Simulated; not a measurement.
**Si in [Ne] 3s2 3p2: an all-electron calculation**

Aim: the levels, the sizes of the orbitals and the parts of the energy of neutral silicon.

The numbers are computed with a radial shooting solver on a logarithmic mesh, Libxc functionals (non-relativistic Kohn-Sham, PBE, spin-polarised, spherical densities, point nucleus; open shells are filled with parallel spins first), except any that are marked as measured or tabulated.

### Step 1. The atom as given

| Quantity | Value |
| --- | --- |
| element | silicon (Z = 14) |
| charge | 0 |
| electrons | 14 |
| configuration | [Ne] 3s2 3p2 |

The outer shells:

Si
```
[Ne] core
3s [↑↓]
3p [↑ ][↑ ][  ]
```

### Step 2. The calculation

Input:

```text
Z 14
configuration [Ne] 3s2 3p2
relativity non-relativistic
functional pbe,pbe
spin polarised
nucleus point
```

Started as:

```bash
> python run_ks.py task.json out
```

This one command runs every case of the session in turn.

**Question.** What will this run give?

The runs gave:

| quantity | value |
| --- | --- |
| total energy | -289.23200 hartree |
| exchange-correlation share of it | 7.13 % |
| −T/E | 0.9985 |
| highest occupied level | 3p up, -4.630 eV |
| most extended occupied level | 3p up, <r> = 2.74 bohr |
| radius at density 0.001 e/bohr³ | 4.41 bohr |
| maxima of the radial density | 3 |
| ionisation energy, NIST | 8.152 (exp.) eV |

**Reading.** The radial density shows 3 maxima for 3 occupied principal shells. −T/E = 0.9985, near the virial value of 1. Minus the highest eigenvalue, 4.630 eV, is 57 % of the tabulated ionisation energy (8.152 eV); the potential of a semilocal functional falls off too fast, so its top eigenvalue is too shallow. Open shells are spherical and high-spin; term and fine-structure splittings are not resolved.

**Sources of the measured values.**

NIST reports: ionisation energy of Si 8.15168 eV.

The run behind this needed 0.15 s of wall time on one thread (processor not recorded).
